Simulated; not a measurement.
**WC(001): molecular dynamics**

Purpose: to see how the atoms of the slab or sheet move when hot. The start is relaxed first. Runs: 160 steps of 1 fs under a Nosé-Hoover thermostat at 500 K; 210 steps of 1 fs under a Langevin thermostat at 750 K. The slab cell is 2×2.

Program: an electronic-structure code. Level of theory: DFT PBEsol, plane waves, PAW, scalar-relativistic, no spin polarisation. These are calculated values, not measurements.

## 1. The starting structure

The cell holds 16 atoms (C8W8): a = 5.801 Å, b = 5.801 Å, c = 15.252 Å, α = 90.00°, β = 90.00°, γ = 120.00°.

Coordinates:

```xyz
16
Lattice="5.8014 0.0000 0.0000 -2.9007 5.0242 0.0000 0.0000 0.0000 15.2519" Properties=species:S:1:pos:R:3 pbc="T T T"
W     0.0000    0.0000    1.0000
C     1.4503    0.8374    2.4173
W     0.0000    0.0000    3.8346
C     1.4503    0.8374    5.2519
W    -1.4504    2.5121    1.0000
C     0.0000    3.3494    2.4173
W    -1.4504    2.5121    3.8346
C     0.0000    3.3494    5.2519
W     2.9007    0.0000    1.0000
C     4.3510    0.8374    2.4173
W     2.9007    0.0000    3.8346
C     4.3510    0.8374    5.2519
W     1.4504    2.5121    1.0000
C     2.9007    3.3494    2.4173
W     1.4504    2.5121    3.8346
C     2.9007    3.3494    5.2519
```

## 2. Preparing the start

Input file input.yaml:

```yaml
accuracy: low
crystal:
  lattice:
    - [5.8014, 0.0, 0.0]
    - [-2.9007, 5.02416, 0.0]
    - [0.0, 0.0, 15.251885]
  atoms:
    - { symbol: W, position: [0.0, 0.0, 0.0655657] }
    - { symbol: C, position: [0.3333333, 0.1666667, 0.1584916] }
    - { symbol: W, position: [0.0, 0.0, 0.2514174] }
    - { symbol: C, position: [0.3333333, 0.1666667, 0.3443433] }
    - { symbol: W, position: [0.0, 0.5, 0.0655657] }
    - { symbol: C, position: [0.3333333, 0.6666667, 0.1584916] }
    - { symbol: W, position: [0.0, 0.5, 0.2514174] }
    - { symbol: C, position: [0.3333333, 0.6666667, 0.3443433] }
    - { symbol: W, position: [0.5, 0.0, 0.0655657] }
    - { symbol: C, position: [0.8333333, 0.1666667, 0.1584916] }
    - { symbol: W, position: [0.5, 0.0, 0.2514174] }
    - { symbol: C, position: [0.8333333, 0.1666667, 0.3443433] }
    - { symbol: W, position: [0.5, 0.5, 0.0655657] }
    - { symbol: C, position: [0.8333333, 0.6666667, 0.1584916] }
    - { symbol: W, position: [0.5, 0.5, 0.2514174] }
    - { symbol: C, position: [0.8333333, 0.6666667, 0.3443433] }
basis:
  ecutwfc: 420.0
kpoints:
  mp_grid: { grid: [3, 3, 1] }
hamiltonian:
  xc: pbesol
  pseudopotentials: { kind: paw, paw: { folder: soft_1 } }
scf:
  occupations: { method: fermi_dirac, width: 0.1 }
  lower_state_search: "off"
relax:
  f_tol: 0.08
  max_steps: 25
  adjacent_minimum: "off"
  constraints: [{ sites: [0, 4, 8, 12] }]
output:
  write_density: true
  write_potential: true
  elf: true
  volumetric_format: npy
```

Run with:

```
$ dft run input.yaml --threads 2 --pin off --max-ram 5120MiB --backend cpu --events-out ev --progress --plain --runs-dir out
```

What it wrote, shortened:

```text
Warning: <dir> the record states the generating functional pbe (its physics header spells it `PBE`), which answers neither for hamiltonian.xc's functional nor for the pbesol family's — results may be inconsistent (PPs are generated against a specific XC)
[...]
Warning: RAYON_NUM_THREADS=2 ignored (pool sized by the plan → 2); use --threads N
[...]
Pseudopotentials: kind: paw
Pseudopotential: W, paw, valence charge 14, recommended cutoff 420 eV (normal), <dir>
Pseudopotential: C, paw, valence charge 4, recommended cutoff 420 eV (normal), <dir>
Functional definition: PBEsol
[...]
Crystal: 16 atoms, lattice volume = 444.549 Å³
Basis set: ecut = 420 eV, 8763 PW (Γ), exchange–correlation on 80×80×216 points (8 copies of the dense FFT grid, shifted against one another)
[...]
k-points: 3 of 9 (time reversal used)
[...]
SCF iter   1: F=—  HF=-84026.914223 eV  |F-HF|=—  |Δ(HF+E_count)|=         —  Δρ=8.28e-2  dr2=1.50e2  ethr=3.10e-3  ⟨swp⟩=7.7  Hψ=1339  notcnv=0  defer=1
[...]
relax step   1: F+E_penalty+E_count = -84015.42287573 eV  Δ(F+E_penalty+E_count) = +0.000e0 eV  max|allowed force component| = 5.337e0 eV/Å  Δτ_max = 0.0000 Å  (9 SCF iters, dr2 threshold 1.00e-4 eV, accepted)
[...]
relax step   3: F+E_penalty+E_count = -84019.33411502 eV  Δ(F+E_penalty+E_count) = -2.568e-1 eV  max|allowed force component| = 4.884e-1 eV/Å  Δτ_max = 0.1950 Å  (6 SCF iters, dr2 threshold 6.98e-5 eV, accepted)
[...]
relax step   4: F+E_penalty+E_count = -84019.44359897 eV  Δ(F+E_penalty+E_count) = -1.095e-1 eV  max|allowed force component| = 8.144e-2 eV/Å  Δτ_max = 0.0687 Å  (6 SCF iters, dr2 threshold 1.49e-5 eV, accepted)
[...]
SCF iter   2: F=—  HF=-84019.444220 eV  |F-HF|=—  |Δ(HF+E_count)|=   3.57e-5  Δρ=2.04e-4  dr2=7.66e-4  ethr=6.50e-7  ⟨swp⟩=2.7  Hψ=459  notcnv=0
```

## 3. The output, continued: start relaxed

Output, continued:

```text
SCF iter   3: F=—  HF=-84019.444135 eV  |F-HF|=—  |Δ(HF+E_count)|=   8.51e-5  Δρ=2.12e-5  dr2=3.22e-6  ethr=5.32e-7  ⟨swp⟩=2.0  Hψ=348  notcnv=0
SCF iter   4: F=—  HF=-84019.444564 eV  |F-HF|=—  |Δ(HF+E_count)|=   4.29e-4  Δρ=1.30e-5  dr2=2.58e-6  ethr=2.24e-9  ⟨swp⟩=3.0  Hψ=507  notcnv=0
SCF iter   5: F=—  HF=-84019.444564 eV  |F-HF|=—  |Δ(HF+E_count)|=   3.25e-7  Δρ=4.30e-6  dr2=1.97e-7  ethr=1.79e-9  ⟨swp⟩=2.0  Hψ=379  notcnv=0
SCF iter   6: F=-84019.444564 eV  HF=-84019.444564 eV  |F-HF|=1.92e-9  |Δ(HF+E_count)|=   5.18e-9  Δρ=1.13e-6  dr2=5.38e-9  ethr=6.94e-11  ⟨swp⟩=11.0  Hψ=2005  notcnv=0
SCF 5 converged in 6 iterations: F = -84019.444564 eV  dr2 = 5.38e-9
relax step   5: F+E_penalty+E_count = -84019.44456379 eV  Δ(F+E_penalty+E_count) = -9.648e-4 eV  max|allowed force component| = 3.074e-2 eV/Å  Δτ_max = 0.0039 Å  (6 SCF iters, accepted)
NSCF: frozen V_eff on 3 k-points
the band table was solved once a step of the walk had ended and its energy, with any forces and stress, was formed, with the checks that follow a solve (1237 applications of the Hamiltonian). They found nothing against the state; the energy, forces and stress were not computed again (output.eigenvalues in the input reference)
WARN: The output density's exchange-correlation potential varies sharply where the density is thin. Do not read a vacuum level from v_tot or v_xc, or from such a field of the output density. On a cell that repeats whose density bears no net charge and no dipole along the vacuum's axis use v_es (v_loc + v_h of the components); under efield.dipole_correction with no amplitude use v_es + v_field, which holds any external_charges[].barrier, or the levels of the report's work_function block, which leave it out; under a non-zero efield.amplitude the vacuum is tilted and has no level; on a cell that repeats and bears such a dipole with no correction it is tilted too, and efield.dipole_correction with no amplitude gives each side of its ramp a level where efield: is served; in a cell that repeats whose density bears a net charge (total_charge, or a fill off its count) it is curved and has none; of a slab under crystal.periodic whose density bears no net charge use v_es, which has a level on each side, short of where the two are joined; of another it falls or rises all the way out and has none; of a slab beside external_charges read slab_vacuum_level instead, which it has where they leave it neutral. The grid or the basis barely resolves most such structure, and the values can differ between equally converged runs; as a rule a tighter scf.convergence.dr2_threshold does not remove it. Where the density itself ripples (under the LDA too) a higher basis.ecutwfc lessens it. The files hold the spikes' plane waves up to the density's cutoff. Files: v_tot_of_output_density and the like, and their columns of v_z.tsv (output.write_potential); v_xc_of_output_density and the like, and their columns of v_comp_z.tsv (output.write_potential_components). Measured: with its Gaussian average of σ = 0.25 Å subtracted twice, the exchange-correlation potential is over 0.1 eV at 3472 of the grid points where the equally averaged density (valence and model cores) is under 1e-3 e/Å³, and 0.846 eV at the most among them, at an averaged density of 5.4e-7 e/Å³. The input density's (outcome.potential() and, of a run that writes arrays, v_tot and v_xc) is over 0.1 eV, so measured, at 180 points of its own thin density, 0.198 eV at the most. See output.write_potential in the manual, Limitations
SCF converged after 6 iterations
Free energy (F): -84019.444564 eV
Harris-Foulkes:  -84019.444564 eV  (|F-HF|=1.92e-9)
Internal energy: -84019.309323 eV  (E = F + TS)
E sigma→0 (E₀):  -84019.376943 eV
Entropy (-TS):   -0.135241 eV (-8.453 meV/atom)
Fermi energy:    4.322927 eV
--- Per-component energies (eV) ---
  E_band       = -2801.446587
  E_kinetic    = 4054.121637
  E_local      = -74072.369846  (includes V_loc(G=0)·N_el)
  E_nonlocal   = 11.181660
  E_hartree    = 35441.335611
  E_xc         = -2494.556874
  E_vxc        = -2302.495704  (∫ρ·V_xc dr)
  E_paw        = -68375.880741  (= ΣΔE_a)
  E_vpaw       = -1374.555602  (= ΣTr[D̂ρ^β])
  E_aug_tail   = 0.001375  (compensation charges beyond the density's cutoff)
  E_ewald      = 21414.914189
  E_core_change = 1.943666  (= ΣΔE_core)
  E_smearing   = -0.135241  (= −TS)
  E_closure    = 0.000000  (closes the sum)
  Σ components = -84019.444564   (vs F -84019.444564, Δ=0.00e0)
--- Forces (eV/Å), atoms counted from 1 ---
  atom   1  W      0.00000000    -0.00000000     0.01714293
  atom   2  C      0.00000000     0.00000000    -0.03073667
  atom   3  W      0.00000000    -0.00000000     0.00745904
  atom   4  C      0.00000000    -0.00000000     0.00615120
  atom   5  W     -0.00000000    -0.00000000     0.01714293
  atom   6  C      0.00000000     0.00000000    -0.03073667
  atom   7  W      0.00000000    -0.00000000     0.00745904
  atom   8  C      0.00000000    -0.00000000     0.00615120
  atom   9  W      0.00000000    -0.00000000     0.01714293
  atom  10  C     -0.00000000     0.00000000    -0.03073667
  atom  11  W      0.00000000    -0.00000000     0.00745904
  atom  12  C      0.00000000    -0.00000000     0.00615120
  atom  13  W     -0.00000000    -0.00000000     0.01714293
  atom  14  C      0.00000000     0.00000000    -0.03073667
  atom  15  W      0.00000000    -0.00000000     0.00745904
  atom  16  C      0.00000000    -0.00000000     0.00615120
  max |Σ_I F_I| component: 6.60e-5 eV/Å
--- Band table (eV) ---
  k-point 0: bands = ["-69.7363", "-69.6840", "-69.6728", "-69.6728", "-69.6728", "-69.6259", "-69.6259", "-69.6259", "-34.5992", "-34.5992", "-34.5992", "-34.2982", "-34.2339", "-34.2339", "-34.2339", "-34.1418", "-34.1418", "-34.1418", "-33.9208", "-33.9208", "-33.9208", "-33.9134", "-33.7866", "-33.7866", "-33.7866", "-33.7162", "-33.7162", "-33.6359", "-33.6359", "-33.6359", "-33.4517", "-33.4517", "-9.7105", "-7.1262", "-7.1262", "-7.1262", "-7.0251", "-6.3047", "-6.3047", "-6.3047", "-2.5266", "-2.5266", "-2.5266", "-2.4299", "-2.2213", "-2.2213", "-2.2213", "-0.7170", "0.4322", "0.4322", "0.4322", "0.5409", "0.5409", "0.6916", "0.6916", "0.6916", "1.1734", "1.1734", "1.1734", "1.7313", "1.7313", "2.6380", "2.6380", "2.6380", "2.7302", "2.7302", "2.7302", "3.2900", "4.3543", "4.3543", "4.6226", "4.6226", "4.6226", "5.4358", "5.5239", "5.5239", "5.5239", "6.3541", "6.3541", "6.5819", "6.5819", "6.5819", "7.2922", "7.4133", "7.4133", "7.4133", "8.6631", "8.6631"]
  k-point 1: bands = ["-69.7205", "-69.6887", "-69.6728", "-69.6728", "-69.6695", "-69.6405", "-69.6259", "-69.6259", "-34.4911", "-34.4911", "-34.3889", "-34.2602", "-34.1842", "-34.1508", "-34.1508", "-34.1279", "-34.1279", "-34.0430", "-34.0391", "-34.0391", "-33.9514", "-33.8783", "-33.8704", "-33.8181", "-33.7866", "-33.7866", "-33.7682", "-33.7408", "-33.7408", "-33.6543", "-33.5905", "-33.4984", "-9.0642", "-7.7680", "-7.0722", "-7.0722", "-6.7105", "-6.3590", "-6.0906", "-6.0906", "-2.2489", "-2.2489", "-2.0551", "-2.0042", "-1.9383", "-1.6529", "-1.6529", "-0.6987", "-0.5701", "-0.5701", "0.1916", "0.4408", "0.5440", "0.5440", "0.7762", "0.7905", "1.1565", "1.3266", "1.5321", "1.8153", "1.8153", "2.3293", "2.3293", "2.3748", "2.7020", "3.0672", "3.1733", "3.1733", "3.2618", "3.4329", "3.6234", "3.6234", "4.5634", "4.5634", "4.7731", "5.1521", "5.2116", "6.0825", "6.1086", "6.2674", "6.2964", "6.2964", "6.5255", "6.8846", "7.2020", "7.2020", "8.2246", "8.2246"]
  k-point 2: bands = ["-69.6967", "-69.6967", "-69.6967", "-69.6648", "-69.6478", "-69.6478", "-69.6478", "-69.6186", "-34.3803", "-34.2902", "-34.2397", "-34.2397", "-34.2397", "-34.2027", "-34.2027", "-34.2027", "-34.1225", "-34.0201", "-33.9814", "-33.9113", "-33.9113", "-33.9113", "-33.8897", "-33.8897", "-33.8897", "-33.8333", "-33.8333", "-33.8333", "-33.7707", "-33.6071", "-33.6071", "-33.6071", "-8.0723", "-8.0723", "-8.0723", "-6.7032", "-6.3703", "-6.3703", "-6.3703", "-5.7888", "-2.4814", "-1.5532", "-1.5532", "-1.5532", "-1.4551", "-1.4551", "-1.4551", "-1.0652", "-0.7982", "-0.1591", "-0.1233", "-0.1233", "-0.1233", "0.5659", "0.5659", "0.5659", "1.1356", "1.1356", "1.1356", "1.9126", "1.9126", "1.9126", "2.5934", "2.7250", "2.7250", "2.7250", "3.0208", "3.0848", "3.3049", "3.4521", "3.4521", "3.4521", "3.9335", "5.0698", "5.0698", "5.0698", "5.3890", "5.3890", "5.3890", "6.2365", "6.4433", "6.4433", "6.4433", "6.7082", "6.7082", "6.7082", "7.0654", "7.1073"]
--- Relaxed structure (5 steps of the walk, 5 accepted, 0 SCFs on fresh bases) ---
  F+E_penalty+E_count = -84019.44456379 eV   max|allowed force component| = 3.074e-2 eV/Å
  atoms:
    - { symbol: W, position: [2.312964744926491e-17, -1.4456030069380876e-17, 0.0655657] }
    - { symbol: C, position: [0.3333333333333333, 0.16666666666666666, 0.15140029555567366] }
    - { symbol: W, position: [2.3156312634282413e-17, -1.445603006938088e-17, 0.25149651781803894] }
    - { symbol: C, position: [0.3333333333333333, 0.16666666666666666, 0.3235584226080056] }
    - { symbol: W, position: [0.0, 0.4999999999999999, 0.0655657] }
    - { symbol: C, position: [0.3333333333333333, 0.6666666666666666, 0.15140029555567366] }
    - { symbol: W, position: [0.0, 0.4999999999999999, 0.25149651781803894] }
    - { symbol: C, position: [0.3333333333333333, 0.6666666666666666, 0.3235584226080056] }
    - { symbol: W, position: [0.5, -1.4456030069380876e-17, 0.0655657] }
    - { symbol: C, position: [0.8333333333333335, 0.16666666666666666, 0.15140029555567366] }
    - { symbol: W, position: [0.5, -1.4456030069380876e-17, 0.25149651781803894] }
    - { symbol: C, position: [0.8333333333333335, 0.16666666666666666, 0.3235584226080056] }
    - { symbol: W, position: [0.5, 0.4999999999999999, 0.0655657] }
    - { symbol: C, position: [0.8333333333333335, 0.6666666666666666, 0.15140029555567366] }
    - { symbol: W, position: [0.5, 0.4999999999999999, 0.25149651781803894] }
    - { symbol: C, position: [0.8333333333333335, 0.6666666666666666, 0.3235584226080056] }
```

It took 31 s on 2 threads of Arm Neoverse V2, shared host; peak memory 0.76 GiB.

Step by step:

```
step  energy from step 1 (eV/cell)  largest force component (eV/Å)
   1                        0.0000                          5.3368
   2                       -3.6544                          1.0570
   3                       -3.9112                          0.4884
   4                       -4.0207                          0.0814
   5                       -4.0217                          0.0307
```

Step 1 is the start. 4 atoms are held fixed.

The largest move, 0.32 Å, is shared by several atoms, C12 among them.

## 4. Run 1

160 steps of 1 fs under a Nosé-Hoover thermostat at 500 K, from the relaxed start.

Input file input.yaml:

```yaml
accuracy: low
crystal:
  lattice:
    - [5.8014, 0.0, 0.0]
    - [-2.9007, 5.02416, 0.0]
    - [0.0, 0.0, 15.251885]
  atoms:
    - { symbol: W, position: [0.0, 0.0, 0.0655657] }
    - { symbol: C, position: [0.33333334, 0.16666666, 0.1514003] }
    - { symbol: W, position: [0.0, 0.0, 0.25149652] }
    - { symbol: C, position: [0.33333334, 0.16666666, 0.32355842] }
    - { symbol: W, position: [-1.0e-08, 0.49999999, 0.0655657] }
    - { symbol: C, position: [0.33333333, 0.66666665, 0.1514003] }
    - { symbol: W, position: [-1.0e-08, 0.49999999, 0.25149652] }
    - { symbol: C, position: [0.33333333, 0.66666665, 0.32355842] }
    - { symbol: W, position: [0.50000001, 0.0, 0.0655657] }
    - { symbol: C, position: [0.83333335, 0.16666666, 0.1514003] }
    - { symbol: W, position: [0.50000001, 0.0, 0.25149652] }
    - { symbol: C, position: [0.83333335, 0.16666666, 0.32355842] }
    - { symbol: W, position: [0.5, 0.49999999, 0.0655657] }
    - { symbol: C, position: [0.83333334, 0.66666665, 0.1514003] }
    - { symbol: W, position: [0.5, 0.49999999, 0.25149652] }
    - { symbol: C, position: [0.83333334, 0.66666665, 0.32355842] }
basis:
  ecutwfc: 420.0
kpoints:
  mp_grid: { grid: [3, 3, 1] }
hamiltonian:
  xc: pbesol
  pseudopotentials: { kind: paw, paw: { folder: soft_1 } }
scf:
  occupations: { method: fermi_dirac, width: 0.1 }
  lower_state_search: "off"
md:
  timestep: 1
  n_steps: 160
  ensemble: nvt_nose_hoover
  temperature: 500.0
  initial_velocities: maxwell_boltzmann
  seed: 832590
  nose_hoover: { tau: 100.0, chain_length: 5 }
  constraints: [{ sites: [0, 4, 8, 12] }]
```

Run with:

```
$ dft run input.yaml --threads 2 --pin off --max-ram 5120MiB --backend cpu --events-out ev --progress --plain --runs-dir out
```

What it wrote, shortened:

```text
Warning: md: disabling space-group detection — thermal motion breaks the input geometry's symmetry, so no spatial operation reduces the k-mesh or symmetrises the density; time reversal is kept, so that k and −k are solved as one point where they differ and the mesh holds both, and exact [...]
Warning: <dir> the record states the generating functional pbe (its physics header spells it `PBE`), which answers neither for hamiltonian.xc's functional nor for the pbesol family's — results may be inconsistent (PPs are generated against a specific XC)
[...]
Warning: RAYON_NUM_THREADS=2 ignored (pool sized by the plan → 2); use --threads N
[...]
[... 1 set-up line as earlier in the session ...]
[...]
md step     5: t =     5.00 fs  T =   392.6 K  F+E_penalty+E_count = -84019.27736339 eV  E_kin = 0.609033 eV  conserved = -84018.66839468 eV  (4 SCF iters)
[...]
md step    10: t =    10.00 fs  T =   203.8 K  F+E_penalty+E_count = -84018.98291832 eV  E_kin = 0.316077 eV  conserved = -84018.66742308 eV  (7 SCF iters)
[...]
md step    15: t =    15.00 fs  T =   152.9 K  F+E_penalty+E_count = -84018.90294283 eV  E_kin = 0.237178 eV  conserved = -84018.66735571 eV  (3 SCF iters)
[...]
md step    19: t =    19.00 fs  T =   233.1 K  F+E_penalty+E_count = -84019.02627513 eV  E_kin = 0.361594 eV  conserved = -84018.66796378 eV  (3 SCF iters)
md step    20: t =    20.00 fs  T =   259.6 K  F+E_penalty+E_count = -84019.06687751 eV  E_kin = 0.402688 eV  conserved = -84018.66813418 eV  (7 SCF iters)
```

## 5. The log goes on: dynamics from the start

The log, continued, shortened:

```text
md step    21: t =    21.00 fs  T =   285.2 K  F+E_penalty+E_count = -84019.10593487 eV  E_kin = 0.442362 eV  conserved = -84018.66829184 eV  (4 SCF iters)
[...]
md step    37: t =    37.00 fs  T =   112.3 K  F+E_penalty+E_count = -84018.82070645 eV  E_kin = 0.174261 eV  conserved = -84018.66749855 eV  (3 SCF iters)
[...]
  atom   4  C      2.11545998     0.93121593    -1.32698855
  atom   5  W     -0.24199280     0.05457007     0.16810161
  atom   6  C      0.45782641     1.11255758     0.01389197
  atom   7  W     -1.33465971     0.58164327    -1.08013947
  atom   8  C     -0.97578131     0.55839130     0.56600645
[...]
--- MD trajectory: 160 steps, t = 0.0 → 160.0 fs ---
  final state: T = 247.8 K   F+E_penalty+E_count = -84018.69871005 eV   E_kin = 0.384295 eV
  conserved energy: peak-to-peak 2.148e-3 eV (1.343e-4 eV/atom) over 160.0 fs
```

Run time: 17 min. Hardware: 2 threads of Arm Neoverse V2, shared host; peak memory 0.83 GiB.

## 6. What the atoms did

The trajectory, every 12 steps (energies from step 0); msd is the mean square displacement from the start, of the atoms that may move:

```
time (fs)  T (K)  potential energy change (meV/atom)  conserved energy change (meV/atom)  msd C (Å²)  msd W (Å²)
      0.0    500                                 0.0                                0.00       0.000       0.000
     12.0    159                                33.2                                0.11       0.008       0.001
     24.0    341                                15.9                                0.02       0.003       0.003
     36.0    132                                37.1                                0.09       0.005       0.005
     48.0    217                                29.4                                0.05       0.004       0.006
     60.0    223                                30.6                                0.08       0.006       0.004
     72.0    359                                19.5                                0.04       0.007       0.003
     84.0    315                                27.0                                0.09       0.008       0.002
     96.0    406                                21.1                                0.05       0.005       0.003
    108.0    236                                40.1                                0.10       0.007       0.005
    120.0    370                                28.9                                0.05       0.005       0.007
    132.0    199                                47.6                                0.12       0.010       0.007
    144.0    436                                26.0                                0.04       0.008       0.007
    156.0    280                                43.0                                0.11       0.012       0.006
    160.0    248                                46.6                                0.12       0.012       0.006
```

time (fs), T (K) and a bar:
```
      0.0        500 ##############################
      7.0        313 ################
     14.0        147 ###
     21.0        285 ##############
     28.0        334 #################
     35.0        155 ####
     42.0        101 
     49.0        236 ##########
     56.0        261 ############
     63.0        215 #########
     70.0        324 #################
     77.0        378 #####################
     83.0        319 ################
     90.0        355 ###################
     97.0        404 #######################
    104.0        301 ###############
    111.0        224 #########
    118.0        334 ##################
    125.0        371 ####################
    132.0        199 #######
    139.0        288 ##############
    146.0        457 ###########################
    153.0        346 ##################
    160.0        248 ###########
```

Maxima of the velocity power spectrum (cm⁻¹, relative height; resolution about 420 cm⁻¹): 630 (100).

(Continued in part 2 of 2.)
